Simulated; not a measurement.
# C3H11MoN3O: a spread of methods and bases, part 2 of 2

Gaussian basis; the settings change from run to run. The steps go on from the part before.

## 7. BHLYP/def2-mTZVP

This run has D3(BJ) dispersion.

File in.yaml:

```yaml
crystal:
  periodic: [false, false, false]
  atoms:
    - {symbol: C, position_ang: [-1.799264, -1.407656, -1.860625]}
    - {symbol: O, position_ang: [-0.421771, -1.228449, -1.677919]}
    - {symbol: Mo, position_ang: [0.503345, -0.942567, -0.052257]}
    - {symbol: N, position_ang: [-0.261616, -1.865694, 1.204190]}
    - {symbol: N, position_ang: [2.175408, -1.332154, -0.310686]}
    - {symbol: N, position_ang: [0.403522, 0.916152, 0.473386]}
    - {symbol: C, position_ang: [-0.592431, 1.448882, 1.374163]}
    - {symbol: C, position_ang: [1.385705, 1.903451, 0.087615]}
    - {symbol: H, position_ang: [-2.337979, -0.456502, -1.769707]}
    - {symbol: H, position_ang: [-1.974401, -1.804152, -2.865746]}
    - {symbol: H, position_ang: [-2.213098, -2.110308, -1.127932]}
    - {symbol: H, position_ang: [-0.300312, -2.586711, 1.910844]}
    - {symbol: H, position_ang: [3.023229, -1.853456, -0.139954]}
    - {symbol: H, position_ang: [-0.118878, 1.865949, 2.274231]}
    - {symbol: H, position_ang: [-1.291312, 0.672300, 1.680844]}
    - {symbol: H, position_ang: [-1.160345, 2.256893, 0.894054]}
    - {symbol: H, position_ang: [0.911804, 2.730332, -0.457751]}
    - {symbol: H, position_ang: [1.879592, 2.327446, 0.973268]}
    - {symbol: H, position_ang: [2.146900, 1.462043, -0.553621]}
basis:
  gaussian: {orbitals: def2-mTZVP}
hamiltonian: {xc: {name: BHLYP}, dispersion: d3bj}
```

On the command line:

```bash
$ dft run in.yaml --threads 4 --pin off --events-out ev --progress --plain --max-ram 41984MiB --backend cpu
```

Log:

```text
Functional definition: BHLYP
  name "BHLYP"
  cite "Becke, J. Chem. Phys. 98, 1372 (1993) doi:10.1063/1.464304"
  cite "Becke, Phys. Rev. A 38, 3098 (1988) doi:10.1103/PhysRevA.38.3098"
  cite "Lee, Yang & Parr, Phys. Rev. B 37, 785 (1988) doi:10.1103/PhysRevB.37.785"
  parameter a = 0.5
  exchange = (1 - a)*b88_x + a*exact_x
  correlation = lyp_c
2186 factors; their error is unknown
mean field evaluation 1: about -11636.8304 eV, gradient 1.1e2 eV
mean field evaluation 2: about -11565.9060 eV, gradient 2.3e2 eV
mean field evaluation 4: about -11657.0680 eV, gradient 1.4e1 eV
mean field evaluation 8: about -11657.4540 eV, gradient 2.7e-1 eV
mean field evaluation 16: about -11657.5679 eV, gradient 2.6e-3 eV
mean field -11657.56788941 eV, -428.4077181526 hartree, gradient 3.1e-5 eV, S^2 0.000000; 0 other end points of the search recorded, 0 dependent functions left out
reference -11657.56816168 eV, -428.4077281581 hartree; 36, 36 occupied and 168, 168 virtual orbitals, 2186 factors
Total energy: -11658.32144783 eV, -428.4354109138 hartree
```

Run time: 3.3 s. Hardware: 4 threads of AMD EPYC 7R13, shared host; peak memory 0.66 GiB.

## 8. SVWN5/ANO-RCC-VTZP

This run has relativity set to scalar, high accuracy, the search for lower states set to light.

in.yaml, as its differences from that of step 7:

```diff
@@ -23,3 +23,5 @@
 basis:
-  gaussian: {orbitals: def2-mTZVP}
-hamiltonian: {xc: {name: BHLYP}, dispersion: d3bj}
+  gaussian: {orbitals: ANO-RCC-VTZP}
+hamiltonian: {xc: {name: SVWN5}, pseudopotentials: {relativity: scalar}}
+accuracy: high
+scf: {lower_state_search: light}
```

On the command line:

```bash
$ dft run in.yaml --threads 4 --pin off --events-out ev --progress --plain --max-ram 41984MiB --backend cuda --devices 0, --max-vram 37GiB
```

Log:

```text
Functional definition: SVWN5
  name "SVWN5"
  cite "Dirac, Proc. Camb. Phil. Soc. 26, 376 (1930) doi:10.1017/S0305004100016108"
  cite "Slater, Phys. Rev. 81, 385 (1951) doi:10.1103/PhysRev.81.385"
  cite "Vosko, Wilk & Nusair, Can. J. Phys. 58, 1200 (1980) doi:10.1139/p80-159"
  exchange = slater_x
  correlation = vwn5_c
8384 factors; integrals over basis functions are off by at most 4.8e-9 eV
mean field evaluation 1: about -119732.6044 eV, gradient 1.5e2 eV
mean field evaluation 2: about -119479.7394 eV, gradient 3.8e2 eV
mean field evaluation 4: about -119762.8915 eV, gradient 7.6e1 eV
mean field evaluation 8: about -119773.2389 eV, gradient 5.4e0 eV
mean field evaluation 16: about -119773.2923 eV, gradient 1.7e-3 eV
mean field -119773.29225481 eV, -4401.5873051108 hartree, gradient 2.4e-8 eV, S^2 0.000000; 0 other end points of the search recorded, 0 dependent functions left out
reference -119773.29226607 eV, -4401.5873055246 hartree; 50, 50 occupied and 382, 382 virtual orbitals, 8384 factors
Total energy: -119773.29226607 eV, -4401.5873055246 hartree
Relativity: scalar
```

It took 87 s on 1 × H100 (card shared with other runs) with 4 threads of AMD EPYC 7R13, shared host; peak host memory 2.7 GiB.

## 9. SPW92/def2-TZVP

Set apart from the defaults: coordinates scaled by 1.25, a point charge of 2.00 e beside it, high accuracy.

File in.yaml:

```yaml
crystal:
  periodic: [false, false, false]
  atoms:
    - {symbol: C, position_ang: [-2.249080, -1.759570, -2.325781]}
    - {symbol: O, position_ang: [-0.527214, -1.535561, -2.097399]}
    - {symbol: Mo, position_ang: [0.629181, -1.178208, -0.065321]}
    - {symbol: N, position_ang: [-0.327020, -2.332118, 1.505237]}
    - {symbol: N, position_ang: [2.719259, -1.665192, -0.388358]}
    - {symbol: N, position_ang: [0.504402, 1.145190, 0.591732]}
    - {symbol: C, position_ang: [-0.740538, 1.811102, 1.717704]}
    - {symbol: C, position_ang: [1.732132, 2.379314, 0.109519]}
    - {symbol: H, position_ang: [-2.922473, -0.570628, -2.212133]}
    - {symbol: H, position_ang: [-2.468001, -2.255190, -3.582183]}
    - {symbol: H, position_ang: [-2.766373, -2.637884, -1.409914]}
    - {symbol: H, position_ang: [-0.375389, -3.233388, 2.388555]}
    - {symbol: H, position_ang: [3.779036, -2.316820, -0.174942]}
    - {symbol: H, position_ang: [-0.148598, 2.332437, 2.842789]}
    - {symbol: H, position_ang: [-1.614140, 0.840375, 2.101055]}
    - {symbol: H, position_ang: [-1.450432, 2.821116, 1.117568]}
    - {symbol: H, position_ang: [1.139755, 3.412915, -0.572189]}
    - {symbol: H, position_ang: [2.349490, 2.909307, 1.216585]}
    - {symbol: H, position_ang: [2.683625, 1.827554, -0.692026]}
basis:
  gaussian: {orbitals: def2-TZVP, point_charges: [{charge: 2.00, position_ang: [7.920, -0.723, -0.865]}]}
hamiltonian: {xc: {name: SPW92}}
accuracy: high
```

The command is unchanged.

Log:

```text
Functional definition: SPW92
  name "SPW92"
  cite "Dirac, Proc. Camb. Phil. Soc. 26, 376 (1930) doi:10.1017/S0305004100016108"
  cite "Slater, Phys. Rev. 81, 385 (1951) doi:10.1103/PhysRev.81.385"
  cite "Perdew & Wang, Phys. Rev. B 45, 13244 (1992) doi:10.1103/PhysRevB.45.13244"
  exchange = slater_x
  correlation = pw_c
6219 factors; integrals over basis functions are off by at most 1.0e-6 eV
mean field evaluation 1: about -11503.1889 eV, gradient 1.6e2 eV
mean field evaluation 2: about -10902.2870 eV, gradient 4.9e2 eV
mean field evaluation 4: about -11366.1501 eV, gradient 2.0e2 eV
mean field evaluation 8: about -11565.6234 eV, gradient 8.9e0 eV
mean field evaluation 16: about -11565.7888 eV, gradient 2.6e-7 eV
mean field evaluation 32: about -11562.6414 eV, gradient 1.2e1 eV
mean field -11565.78882925 eV, -425.0348999016 hartree, gradient 2.8e-8 eV, S^2 0.000000; 3 other end points of the search recorded, 0 dependent functions left out
reference -11565.78883693 eV, -425.0349001840 hartree; 36, 36 occupied and 287, 287 virtual orbitals, 6219 factors
Total energy: -11565.78883693 eV, -425.0349001840 hartree
```

Wall time 7.5 s (1 × H100 (card shared with other runs) with 4 threads of AMD EPYC 7R13, shared host); peak host memory 1.5 GiB.

## 10. B2PLYP/def2-SVP

This run has unrestricted orbitals, a grid of angular degree 23.

File in.yaml:

```yaml
crystal:
  periodic: [false, false, false]
  atoms:
    - {symbol: C, position_ang: [-1.799264, -1.407656, -1.860625]}
    - {symbol: O, position_ang: [-0.421771, -1.228449, -1.677919]}
    - {symbol: Mo, position_ang: [0.503345, -0.942567, -0.052257]}
    - {symbol: N, position_ang: [-0.261616, -1.865694, 1.204190]}
    - {symbol: N, position_ang: [2.175408, -1.332154, -0.310686]}
    - {symbol: N, position_ang: [0.403522, 0.916152, 0.473386]}
    - {symbol: C, position_ang: [-0.592431, 1.448882, 1.374163]}
    - {symbol: C, position_ang: [1.385705, 1.903451, 0.087615]}
    - {symbol: H, position_ang: [-2.337979, -0.456502, -1.769707]}
    - {symbol: H, position_ang: [-1.974401, -1.804152, -2.865746]}
    - {symbol: H, position_ang: [-2.213098, -2.110308, -1.127932]}
    - {symbol: H, position_ang: [-0.300312, -2.586711, 1.910844]}
    - {symbol: H, position_ang: [3.023229, -1.853456, -0.139954]}
    - {symbol: H, position_ang: [-0.118878, 1.865949, 2.274231]}
    - {symbol: H, position_ang: [-1.291312, 0.672300, 1.680844]}
    - {symbol: H, position_ang: [-1.160345, 2.256893, 0.894054]}
    - {symbol: H, position_ang: [0.911804, 2.730332, -0.457751]}
    - {symbol: H, position_ang: [1.879592, 2.327446, 0.973268]}
    - {symbol: H, position_ang: [2.146900, 1.462043, -0.553621]}
basis:
  gaussian: {orbitals: def2-SVP, final_grid: {core_spheres: 8, valence_spheres: 7, degree: 23}}
magnetization: {spin_polarized: true, initial_magnetization: 0}
hamiltonian: {xc: {name: B2PLYP}}
```

On the command line:

```bash
$ dft run in.yaml --threads 4 --pin off --events-out ev --progress --plain --max-ram 41984MiB --backend cpu
```

Log (excerpt; [...] marks lines left out):

```text
Functional definition: B2PLYP
  name "B2PLYP"
  cite "Grimme, J. Chem. Phys. 124, 034108 (2006) doi:10.1063/1.2148954"
  cite "Becke, Phys. Rev. A 38, 3098 (1988) doi:10.1103/PhysRevA.38.3098"
  cite "Lee, Yang & Parr, Phys. Rev. B 37, 785 (1988) doi:10.1103/PhysRevB.37.785"
[...]
1895 factors; integrals over basis functions are off by at most 1.5e-3 eV
[...]
mean field -11629.27675593 eV, -427.3680381735 hartree, gradient 2.6e-6 eV, S^2 0.000000; 0 other end points of the search recorded, 0 dependent functions left out
7 core orbitals not correlated: weight in the atoms' cores, before any rotation towards them, 1.000 or more for the frozen orbitals, at most 0.000 for the correlated occupied ones
reference -11629.27702464 eV, -427.3680480485 hartree; 29, 29 occupied and 148, 148 virtual orbitals, 1895 factors
second order -54.59268503 eV of doubles, -0.00000000 eV of singles
Total energy: -11644.01704960 eV, -427.9097339746 hartree
```

Wall time 7 s (4 threads of AMD EPYC 7R13, shared host); peak memory 0.8 GiB.

⟨S²⟩ 0.000.

## 11. All runs side by side

```tsv
level	charge	multiplicity	geometry	functions	energy (eV)	time
PBEsol/def2-mTZVPP	0	1	relaxed	241	-11617.055	7.5 s
PBEsol/def2-mTZVP	0	1	relaxed	204	-11616.848	2.9 s
BLYP/x2c-TZVPPall	0	1	relaxed	450	-119984.956	5.5 s
r2SCAN/def2-TZVPP	0	1	relaxed	427	-11662.780	17 s
PBE0/def2-mTZVP	0	1	relaxed	204	-11655.933	4.9 s
BHLYP/def2-mTZVP	0	1	relaxed	204	-11658.321	3.3 s
SVWN5/ANO-RCC-VTZP	0	1	relaxed	432	-119773.292	87 s
SPW92/def2-TZVP	0	1	scaled, point charge	323	-11565.789	7.5 s
B2PLYP/def2-SVP	0	1	relaxed	184	-11644.017	7 s
```

## 12. Summary of results

The summary covers parts 1 to 2.

```
                                         quantity                     value
                                             runs                         9
                                         quickest  PBEsol/def2-mTZVP, 2.9 s
                                          slowest  SVWN5/ANO-RCC-VTZP, 87 s
spread of total energies, same state and geometry               108368.1 eV
                  dipole, same state and geometry            1.62 to 1.71 D
```

**Reading.** SVWN5/ANO-RCC-VTZP took 30 times as long as PBEsol/def2-mTZVP. The jobs differ in tasks and options as well as level. The totals spread over 108368 eV; they can't be compared across methods or bases. Some of these runs are scalar-relativistic and others not, which shifts the totals of all-electron atoms past neon by several eV an atom and more; core potentials, where a basis has them, take the core out of the total altogether. At the PBE0-D4/def2-TZVP geometry and in the same state, the sound runs without point charges leave forces up to 1.39 eV/Å (BLYP/x2c-TZVPPall). At that geometry and state the dipole changes by 5 % between the lowest and highest value.
